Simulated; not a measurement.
# WS2: Ta on a W site

What does Ta on a W site do to the electrons of WS2 (R3m host)? The defect is relaxed in a supercell and its densities are compared with the perfect crystal's.

Computed with an electronic-structure code (DFT PBE, scalar-relativistic, plane waves, PAW, unless a step's input says otherwise).

### Step 1. The structure to begin with

The structure is trigonal, space group R3m (No. 160). Conventional cell: a = 3.158 Å, b = 3.158 Å, c = 18.490 Å, α = 90.00°, β = 90.00°, γ = 120.00°. Around W (site symmetry 3m) lie 6 S at 2.39 to 2.42 Å. Around S (site symmetry 3m) lie 3 W at 2.39 Å. S (site symmetry 3m) has 3 W at 2.42 Å in its first shell of neighbours.

As a file:

```cif
data_structure
_symmetry_space_group_name_H-M 'P 1'
_symmetry_Int_Tables_number 1
_cell_length_a 6.3160
_cell_length_b 10.9396
_cell_length_c 12.4608
_cell_angle_alpha 94.196
_cell_angle_beta 97.280
_cell_angle_gamma 90.000
_cell_volume 851.71
loop_
_atom_site_label
_atom_site_type_symbol
_atom_site_fract_x
_atom_site_fract_y
_atom_site_fract_z
_atom_site_occupancy
W1 W 0.00000 0.00000 0.00000 1
W2 W 0.50000 0.00000 0.00000 1
W3 W 0.25000 0.25000 0.00000 1
W4 W 0.37500 0.12500 0.50000 1
W5 W 0.75000 0.25000 0.00000 1
W6 W 0.87500 0.12500 0.50000 1
W7 W 0.50000 0.50000 0.00000 1
W8 W 0.62500 0.37500 0.50000 1
W9 W 0.00000 0.50000 0.00000 1
W10 W 0.12500 0.37500 0.50000 1
W11 W 0.75000 0.75000 0.00000 1
W12 W 0.87500 0.62500 0.50000 1
W13 W 0.25000 0.75000 0.00000 1
W14 W 0.37500 0.62500 0.50000 1
W15 W 0.12500 0.87500 0.50000 1
W16 W 0.62500 0.87500 0.50000 1
S1 S 0.09364 0.03121 0.37455 1
S2 S 0.59364 0.03121 0.37455 1
S3 S 0.34364 0.28121 0.37455 1
S4 S 0.46864 0.15621 0.87455 1
S5 S 0.84364 0.28121 0.37455 1
S6 S 0.96864 0.15621 0.87455 1
S7 S 0.59364 0.53121 0.37455 1
S8 S 0.71864 0.40621 0.87455 1
S9 S 0.09364 0.53121 0.37455 1
S10 S 0.21864 0.40621 0.87455 1
S11 S 0.84364 0.78121 0.37455 1
S12 S 0.96864 0.65621 0.87455 1
S13 S 0.34364 0.78121 0.37455 1
S14 S 0.46864 0.65621 0.87455 1
S15 S 0.21864 0.90621 0.87455 1
S16 S 0.71864 0.90621 0.87455 1
S17 S 0.15712 0.05237 0.62850 1
S18 S 0.65712 0.05237 0.62850 1
S19 S 0.40713 0.30238 0.62850 1
S20 S 0.53212 0.17738 0.12850 1
S21 S 0.90712 0.30238 0.62850 1
S22 S 0.03212 0.17738 0.12850 1
S23 S 0.65712 0.55237 0.62850 1
S24 S 0.78212 0.42738 0.12850 1
S25 S 0.15712 0.55237 0.62850 1
S26 S 0.28212 0.42738 0.12850 1
S27 S 0.90712 0.80237 0.62850 1
S28 S 0.03212 0.67737 0.12850 1
S29 S 0.40712 0.80237 0.62850 1
S30 S 0.53212 0.67737 0.12850 1
S31 S 0.28212 0.92737 0.12850 1
S32 S 0.78212 0.92737 0.12850 1
```

The runs take a perfect supercell of 48 atoms; the defect goes to fractional position (0.000, 0.000, 0.000).

### Step 2. The perfect supercell

File input.yaml:

```yaml
crystal:
  lattice:
    - [-3.158, -5.469816, -1.0e-06]
    - [9.474, -5.469816, 0.0]
    - [0.0, 1.823272, 12.326667]
  atoms:
    - { symbol: W, position: [0.0, 0.0, 0.0] }
    - { symbol: W, position: [0.5, 0.0, 0.0] }
    - { symbol: W, position: [0.25, 0.25, 0.0] }
    - { symbol: W, position: [0.375, 0.125, 0.5] }
    - { symbol: W, position: [0.75, 0.25, 0.0] }
    - { symbol: W, position: [0.875, 0.125, 0.5] }
    - { symbol: W, position: [0.5, 0.5, 0.0] }
    - { symbol: W, position: [0.625, 0.375, 0.5] }
    - { symbol: W, position: [0.0, 0.5, 0.0] }
    - { symbol: W, position: [0.125, 0.375, 0.5] }
    - { symbol: W, position: [0.75, 0.75, 0.0] }
    - { symbol: W, position: [0.875, 0.625, 0.5] }
    - { symbol: W, position: [0.25, 0.75, 0.0] }
    - { symbol: W, position: [0.375, 0.625, 0.5] }
    - { symbol: W, position: [0.125, 0.875, 0.5] }
    - { symbol: W, position: [0.625, 0.875, 0.5] }
    - { symbol: S, position: [0.093637, 0.031212, 0.374548] }
    - { symbol: S, position: [0.593638, 0.031213, 0.374552] }
    - { symbol: S, position: [0.343637, 0.281212, 0.374548] }
    - { symbol: S, position: [0.468637, 0.156212, 0.874548] }
    - { symbol: S, position: [0.843637, 0.281212, 0.374548] }
    - { symbol: S, position: [0.968637, 0.156212, 0.874548] }
    - { symbol: S, position: [0.593637, 0.531212, 0.374548] }
    - { symbol: S, position: [0.718637, 0.406212, 0.874548] }
    - { symbol: S, position: [0.093637, 0.531212, 0.374548] }
    - { symbol: S, position: [0.218637, 0.406212, 0.874548] }
    - { symbol: S, position: [0.843637, 0.781212, 0.374548] }
    - { symbol: S, position: [0.968637, 0.656212, 0.874548] }
    - { symbol: S, position: [0.343637, 0.781212, 0.374548] }
    - { symbol: S, position: [0.468637, 0.656212, 0.874548] }
    - { symbol: S, position: [0.218637, 0.906212, 0.874548] }
    - { symbol: S, position: [0.718637, 0.906212, 0.874548] }
    - { symbol: S, position: [0.157125, 0.052375, 0.6285] }
    - { symbol: S, position: [0.657125, 0.052375, 0.6285] }
    - { symbol: S, position: [0.407125, 0.302375, 0.6285] }
    - { symbol: S, position: [0.532125, 0.177375, 0.1285] }
    - { symbol: S, position: [0.907125, 0.302375, 0.6285] }
    - { symbol: S, position: [0.032125, 0.177375, 0.1285] }
    - { symbol: S, position: [0.657125, 0.552375, 0.6285] }
    - { symbol: S, position: [0.782125, 0.427375, 0.1285] }
    - { symbol: S, position: [0.157125, 0.552375, 0.6285] }
    - { symbol: S, position: [0.282125, 0.427375, 0.1285] }
    - { symbol: S, position: [0.907125, 0.802375, 0.6285] }
    - { symbol: S, position: [0.032125, 0.677375, 0.1285] }
    - { symbol: S, position: [0.407125, 0.802375, 0.6285] }
    - { symbol: S, position: [0.532125, 0.677375, 0.1285] }
    - { symbol: S, position: [0.282125, 0.927375, 0.1285] }
    - { symbol: S, position: [0.782125, 0.927375, 0.1285] }
basis:
  ecutwfc: 420
  fft_grid_basis: typed
kpoints:
  mp_grid: { grid: [2, 1, 1] }
hamiltonian:
  xc: pbe
  pseudopotentials: { kind: paw }
scf:
  occupations: { method: gaussian, width: 0.05 }
output:
  forces: true
  stress: false
  eigenvalues: true
  bader: false
  write_density: true
  volumetric_format: npy
```

Run with:

```sh
> dft run input.yaml --threads 4 --pin off --max-ram 10240MiB --backend cpu --events-out ev --progress --plain --runs-dir out
```

Standard output, cut to the lines that bear on the results:

```text
Warning: the atoms were moved onto the symmetric positions of the space group found under crystal.symmetry.tolerance 1.0e-5 (fractional; no operation is sought that the atoms, as they stand in a round, miss by more than twice it, and no atom is moved by as much as it), and the run uses [...]
Warning: RAYON_NUM_THREADS=4 ignored (pool sized by the plan → 4); use --threads N
[...]
Pseudopotentials: kind: paw
Pseudopotential: W, paw, valence charge 14, recommended cutoff 420 eV (normal), W.paw
Pseudopotential: S, paw, valence charge 6, recommended cutoff 420 eV (normal), S.paw
Functional definition: PBE
[...]
Crystal: 48 atoms, lattice volume = 851.708 Å³
Basis set: ecut = 420 eV, 16669 PW (Γ), exchange–correlation on 90×150×180 points (8 copies of the dense FFT grid, shifted against one another)
[...]
k-points: 2
[...]
SCF iter   1: F=—  HF=-195060.996677 eV  |F-HF|=—  |Δ(HF+E_count)|=         —  Δρ=5.29e-3  dr2=1.01e-1  ethr=1.77e-3  ⟨swp⟩=6.0  Hψ=2112  notcnv=0
[...]
SCF iter   7: F=-195061.069047 eV  HF=-195061.069047 eV  |F-HF|=1.94e-8  |Δ(HF+E_count)|=   2.37e-7  Δρ=1.53e-6  dr2=4.81e-8  ethr=2.40e-11  ⟨swp⟩=10.0  Hψ=2158  notcnv=0
[...]
SCF converged after 7 iterations
Free energy (F): -195061.069047 eV
[...]
E sigma→0 (E₀):  -195061.069047 eV
Fermi energy:    12.339600 eV
[...]
--- Forces (eV/Å), atoms counted from 1 ---
  atom   1  W     -0.01229938     0.00988305     0.61181206
  atom   2  W     -0.01229938     0.00988305     0.61181206
  atom   3  W     -0.01229938     0.00988305     0.61181206
  atom   4  W     -0.01229938     0.00988305     0.61181206
  atom   5  W     -0.01229938     0.00988305     0.61181206
  atom   6  W     -0.01229938     0.00988305     0.61181206
  atom   7  W     -0.01229938     0.00988305     0.61181206
  atom   8  W     -0.01229938     0.00988305     0.61181206
[...]
--- Band table (eV) ---
[...]
```

It took 12 s on 4 threads of Arm Neoverse N1, shared host; peak memory 2.2 GiB.

### Step 3. Relaxing the defect cell

Atoms within 3.2 Å of the site are nudged at random by about 0.03 Å, and the nearest get small starting moments, so that symmetry and spin can break.

Edit input.yaml of step 2 so:

```diff
@@ -6,7 +6,7 @@
   atoms:
-    - { symbol: W, position: [0.0, 0.0, 0.0] }
-    - { symbol: W, position: [0.5, 0.0, 0.0] }
-    - { symbol: W, position: [0.25, 0.25, 0.0] }
+    - { symbol: Ta, position: [-0.0095029204, 0.0030561058, -0.0009556916], spin: 0.5 }
+    - { symbol: W, position: [0.4959698305, 0.0018455166, -0.0016481911] }
+    - { symbol: W, position: [0.2556027409, 0.2510413493, -0.0009458322] }
     - { symbol: W, position: [0.375, 0.125, 0.5] }
-    - { symbol: W, position: [0.75, 0.25, 0.0] }
+    - { symbol: W, position: [0.7532488184, 0.2516044392, 0.0006774593] }
     - { symbol: W, position: [0.875, 0.125, 0.5] }
@@ -16,5 +16,5 @@
     - { symbol: W, position: [0.125, 0.375, 0.5] }
-    - { symbol: W, position: [0.75, 0.75, 0.0] }
+    - { symbol: W, position: [0.7483830924, 0.7481489644, 0.0001660322] }
     - { symbol: W, position: [0.875, 0.625, 0.5] }
-    - { symbol: W, position: [0.25, 0.75, 0.0] }
+    - { symbol: W, position: [0.2563007683, 0.7479278805, -0.0014627203] }
     - { symbol: W, position: [0.375, 0.625, 0.5] }
@@ -27,3 +27,3 @@
     - { symbol: S, position: [0.843637, 0.281212, 0.374548] }
-    - { symbol: S, position: [0.968637, 0.156212, 0.874548] }
+    - { symbol: S, position: [0.9717600621, 0.1595101411, 0.8750553077], spin: 0.5 }
     - { symbol: S, position: [0.593637, 0.531212, 0.374548] }
@@ -36,4 +36,4 @@
     - { symbol: S, position: [0.468637, 0.656212, 0.874548] }
-    - { symbol: S, position: [0.218637, 0.906212, 0.874548] }
-    - { symbol: S, position: [0.718637, 0.906212, 0.874548] }
+    - { symbol: S, position: [0.2085472408, 0.9073322636, 0.8742554963], spin: 0.5 }
+    - { symbol: S, position: [0.7105935353, 0.9046539961, 0.8764426488], spin: 0.5 }
     - { symbol: S, position: [0.157125, 0.052375, 0.6285] }
@@ -43,3 +43,3 @@
     - { symbol: S, position: [0.907125, 0.302375, 0.6285] }
-    - { symbol: S, position: [0.032125, 0.177375, 0.1285] }
+    - { symbol: S, position: [0.0427981878, 0.1743973885, 0.1287989338], spin: 0.5 }
     - { symbol: S, position: [0.657125, 0.552375, 0.6285] }
@@ -52,4 +52,6 @@
     - { symbol: S, position: [0.532125, 0.677375, 0.1285] }
-    - { symbol: S, position: [0.282125, 0.927375, 0.1285] }
-    - { symbol: S, position: [0.782125, 0.927375, 0.1285] }
+    - { symbol: S, position: [0.2787996115, 0.924794556, 0.1291596654], spin: 0.5 }
+    - { symbol: S, position: [0.7801470468, 0.9292556634, 0.127408722], spin: 0.5 }
+magnetization:
+  spin_polarized: true
 basis:
@@ -67,5 +69,10 @@
   stress: false
-  eigenvalues: true
+  eigenvalues: false
   bader: false
-  write_density: true
+  write_density: false
   volumetric_format: npy
+  populations: true
+relax:
+  adjacent_minimum: "off"
+  max_steps: 30
+  f_tol: 0.05
```

Run with:

```sh
> dft run input.yaml --threads 4 --pin off --max-ram 10240MiB --backend cpu --events-out ev --progress --plain --runs-dir out
```

Standard output:

```text
settings of this run that can trade accuracy for cost: output.eigenvalues: false. Do not mix this run's numbers with those of runs without the same settings; the input reference describes each key
Warning: RAYON_NUM_THREADS=4 ignored (pool sized by the plan → 4); use --threads N
Engine: dft, aarch64-unknown-linux-gnu
Pseudopotentials: kind: paw
Pseudopotential: Ta, paw, valence charge 13, recommended cutoff 420 eV (normal), Ta.paw
Pseudopotential: W, paw, valence charge 14, recommended cutoff 420 eV (normal), W.paw
Pseudopotential: S, paw, valence charge 6, recommended cutoff 420 eV (normal), S.paw
Functional definition: PBE
  parameter kappa = 0.804
  parameter beta = 0.06672455060314922
  exchange = pbe_x(kappa = kappa, mu = beta*pi^2/3)
  correlation = pbe_c(beta = beta)
Crystal: 48 atoms, lattice volume = 851.708 Å³
Basis set: ecut = 420 eV, 16669 PW (Γ), exchange–correlation on 90×150×180 points (8 copies of the dense FFT grid, shifted against one another)
Bands: 258, of which v1, the nominal top of the filled ones, is band 208 counted from 1 (207 counted from 0)
Symmetry: 1 space group operations
Space group: P1 (ITA 1), of the structure as read, at distance tolerance 9.5e-5 Å
Magnetic group: BNS 1.1 (UNI 1), of the structure as read, at distance tolerance 9.5e-5 Å
k-points: 2
Non-local potential: Ta, projectors of the file, l = 0: 3, l = 1: 2, l = 2: 2, l = 3: 1
Non-local potential: W, projectors of the file, l = 0: 3, l = 1: 2, l = 2: 2, l = 3: 1
Non-local potential: S, projectors of the file, l = 0: 2, l = 1: 2, l = 2: 2
PAW form: soft (Blöchl's): semilocal exchange-correlation on the pseudo side does not see the compensation charge
PAW one-centre angular grid: Ta, 590 points (default); XC on 64 Gauss nodes
PAW one-centre angular grid: W, 590 points (default); XC on 64 Gauss nodes
PAW one-centre angular grid: S, 110 points (default); XC on 64 Gauss nodes
Starting moments: Σ|m| = 3.5 μB on 7 of 48 sites
Initial wavefunctions: pseudopotential atomic-orbital guess
Functional: x = pbe(κ = 0.804, μ = 0.2195149727645171), c = pbe(β = 0.06672455060314922)
SCF iter   1: F=—  HF=-194616.844976 eV  |F-HF|=—  |Δ(HF+E_count)|=         —  Δρ=2.90e-2 (↑2.66e-2 ↓2.90e-2)  dr2=7.63e1  dr2_m=2.39e-1  M=0.000 μB ∫|m|=0.969 μB  β_m=0.30  ethr=3.10e-3  ⟨swp⟩=6.0  Hψ=4339  notcnv=0
Mixer restart at iter 1: flushing history
preconditioner: auto → Resta (q_TF=auto, 2.420 Å⁻¹)  ε∞=7.0  [insulator: Δε(μ)=0.513 eV  Ē_g=8.796 eV  σ=0.050 eV  W_gap=1.00  n_scr=212 (ndim 8)  ℏωp=21.6 eV  f_vac=0.001  D(μ)=0.00/eV (n_scr^D=0)  ε∞_Penn≈7.0]
spin=Collinear: Resta preconditioning applied to the charge; magnetization (m = ρ↑ − ρ↓) channel mixes plain (no charge-response kernel on spin).
SCF iter   2: F=—  HF=-194611.580971 eV  |F-HF|=—  |Δ(HF+E_count)|=    5.26e0  Δρ=1.89e-2 (↑1.68e-2 ↓1.89e-2)  dr2=2.81e1  dr2_m=1.30e-1  M=0.000 μB ∫|m|=0.728 μB  β_m=0.51  ethr=3.10e-3  ⟨swp⟩=3.0  Hψ=1619  notcnv=0  defer=175
SCF iter   3: F=—  HF=-194608.710349 eV  |F-HF|=—  |Δ(HF+E_count)|=    2.87e0  Δρ=6.21e-3 (↑5.68e-3 ↓6.21e-3)  dr2=2.26e0  dr2_m=1.42e-2  M=0.000 μB ∫|m|=0.310 μB  β_m=0.57  ethr=3.10e-3  ⟨swp⟩=3.0  Hψ=1686  notcnv=0  defer=174
SCF iter   4: F=—  HF=-194609.127319 eV  |F-HF|=—  |Δ(HF+E_count)|=   4.17e-1  Δρ=2.85e-3 (↑2.74e-3 ↓2.85e-3)  dr2=5.05e-1  dr2_m=2.04e-3  M=0.000 μB ∫|m|=0.143 μB  β_m=0.70  ethr=5.45e-4  ⟨swp⟩=2.8  Hψ=1430  notcnv=0  defer=176
SCF iter   5: F=—  HF=-194609.148800 eV  |F-HF|=—  |Δ(HF+E_count)|=   2.15e-2  Δρ=1.28e-3 (↑1.28e-3 ↓1.21e-3)  dr2=1.64e-1  dr2_m=1.82e-4  M=0.000 μB ∫|m|=0.051 μB  β_m=0.65  ethr=1.22e-4  ⟨swp⟩=2.8  Hψ=1742  notcnv=0  defer=176
SCF iter   6: F=—  HF=-194609.143082 eV  |F-HF|=—  |Δ(HF+E_count)|=         —  Δρ=5.48e-4 (↑5.47e-4 ↓5.48e-4)  dr2=1.69e-2  dr2_m=3.84e-5  M=0.000 μB ∫|m|=0.021 μB  β_m=0.65  ethr=3.96e-5  ⟨swp⟩=2.0  Hψ=1298  notcnv=0  defer=176
[... 108 lines left out ...]
    - { symbol: S, position: [0.3429796943441677, 0.281030976808938, 0.37313228398318843] }
    - { symbol: S, position: [0.4679843186822048, 0.15621287426736247, 0.8744544952339838] }
    - { symbol: S, position: [0.8428221508820882, 0.2810978763578467, 0.37309106844451817] }
    - { symbol: S, position: [0.9674671316842054, 0.1589869147790222, 0.872845698206398] }
    - { symbol: S, position: [0.5929579299634803, 0.5311424428310172, 0.3731117140948726] }
    - { symbol: S, position: [0.7182554289385317, 0.4068088974098808, 0.873606913709937] }
    - { symbol: S, position: [0.0928456970681142, 0.5311282486960499, 0.37307978526250163] }
    - { symbol: S, position: [0.2183391541713422, 0.4067506253077631, 0.8736140337167806] }
    - { symbol: S, position: [0.8428946982657761, 0.7811575018568007, 0.3731227403162298] }
    - { symbol: S, position: [0.9679051672271082, 0.656204720270194, 0.8737795115009772] }
    - { symbol: S, position: [0.3429526672965608, 0.7811831704444527, 0.37298233720336577] }
    - { symbol: S, position: [0.4679080057018841, 0.6553543600650731, 0.8736742746130175] }
    - { symbol: S, position: [0.22105096034148478, 0.90452300284271, 0.8729689538563841] }
    - { symbol: S, position: [0.7147361291186815, 0.9045029731782347, 0.8731017885396554] }
    - { symbol: S, position: [0.15715196289539532, 0.05248684450589481, 0.6285078535097128] }
    - { symbol: S, position: [0.6572689085489734, 0.05250265069854022, 0.628575423485091] }
    - { symbol: S, position: [0.4071246724917513, 0.30252033011960133, 0.6283939940015341] }
    - { symbol: S, position: [0.5318496917951587, 0.17747608988205751, 0.1279807717886045] }
    - { symbol: S, position: [0.9071526057235733, 0.30253578462356295, 0.628316723565023] }
    - { symbol: S, position: [0.03226959911829274, 0.1806456663955937, 0.12971006604588034] }
    - { symbol: S, position: [0.6570367565011495, 0.5525309496702366, 0.6283535211033022] }
    - { symbol: S, position: [0.7823576587844565, 0.4282096936119917, 0.12858256760393724] }
    - { symbol: S, position: [0.1572124654266268, 0.5524396116713723, 0.6282738671355844] }
    - { symbol: S, position: [0.2825899346762826, 0.42815363357710307, 0.12861204048975852] }
    - { symbol: S, position: [0.9072746899357231, 0.8025096970173837, 0.6285466288517888] }
    - { symbol: S, position: [0.031894926923253575, 0.6774614065945185, 0.12856321306293705] }
    - { symbol: S, position: [0.4073357115640175, 0.8024722960824702, 0.6284423095522281] }
    - { symbol: S, position: [0.5318758232410847, 0.6764599829872846, 0.12865713538144966] }
    - { symbol: S, position: [0.2855563110663467, 0.9258860238991022, 0.12958861742668995] }
    - { symbol: S, position: [0.7789958621036538, 0.9259098871765656, 0.1296283560917256] }
--- Löwdin populations: 48 sites ---
  site symbol       q [e]    m [muB]
     0     Ta     12.5825     0.0000
     1      W     13.5339    -0.0000
     2      W     13.5330     0.0000
     3      W     13.5282     0.0000
     4      W     13.5328    -0.0000
     5      W     13.5280     0.0000
     6      W     13.5349     0.0000
     7      W     13.5293     0.0000
     8      W     13.5343    -0.0000
     9      W     13.5289     0.0000
    10      W     13.5325     0.0000
    11      W     13.5289    -0.0000
    12      W     13.5326    -0.0000
    13      W     13.5291     0.0000
    14      W     13.5277     0.0000
    15      W     13.5280     0.0000
    16      S      6.0977    -0.0000
    17      S      6.0963     0.0000
    18      S      6.0990    -0.0000
    19      S      6.1174     0.0000
    20      S      6.0988    -0.0000
    21      S      6.1477    -0.0000
    22      S      6.1020    -0.0000
    23      S      6.1168    -0.0000
    24      S      6.1019    -0.0000
    25      S      6.1165    -0.0000
    26      S      6.0988    -0.0000
    27      S      6.1174     0.0000
    28      S      6.0992    -0.0000
    29      S      6.1108     0.0000
    30      S      6.1431    -0.0000
    31      S      6.1425    -0.0000
    32      S      6.1024    -0.0000
    33      S      6.1024     0.0000
    34      S      6.1053    -0.0000
    35      S      6.1200     0.0000
    36      S      6.1017    -0.0000
    37      S      6.1506    -0.0000
    38      S      6.1054    -0.0000
    39      S      6.1187     0.0000
    40      S      6.1050    -0.0000
    41      S      6.1187    -0.0000
    42      S      6.1025    -0.0000
    43      S      6.1197     0.0000
    44      S      6.0981     0.0000
    45      S      6.1129     0.0000
    46      S      6.1453     0.0000
    47      S      6.1462    -0.0000
  spilling = 0.009144 (of n_electrons = 415.000000)
settings of this run that can trade accuracy for cost: output.eigenvalues: false. Do not mix this run's numbers with those of runs without the same settings; the input reference describes each key
```

It took 2.7 min on 4 threads of Arm Neoverse N1, shared host; peak memory 3.6 GiB.

| step | energy from step 1 (eV) | largest force component (eV/Å) |
| --- | --- | --- |
| 1 | 0.000 | 1.368 |
| 2 | -0.265 | 0.982 |
| 3 | -0.385 | 0.049 |
| 4 | -0.385 | 0.049 |

(Continued in part 2 of 3.)
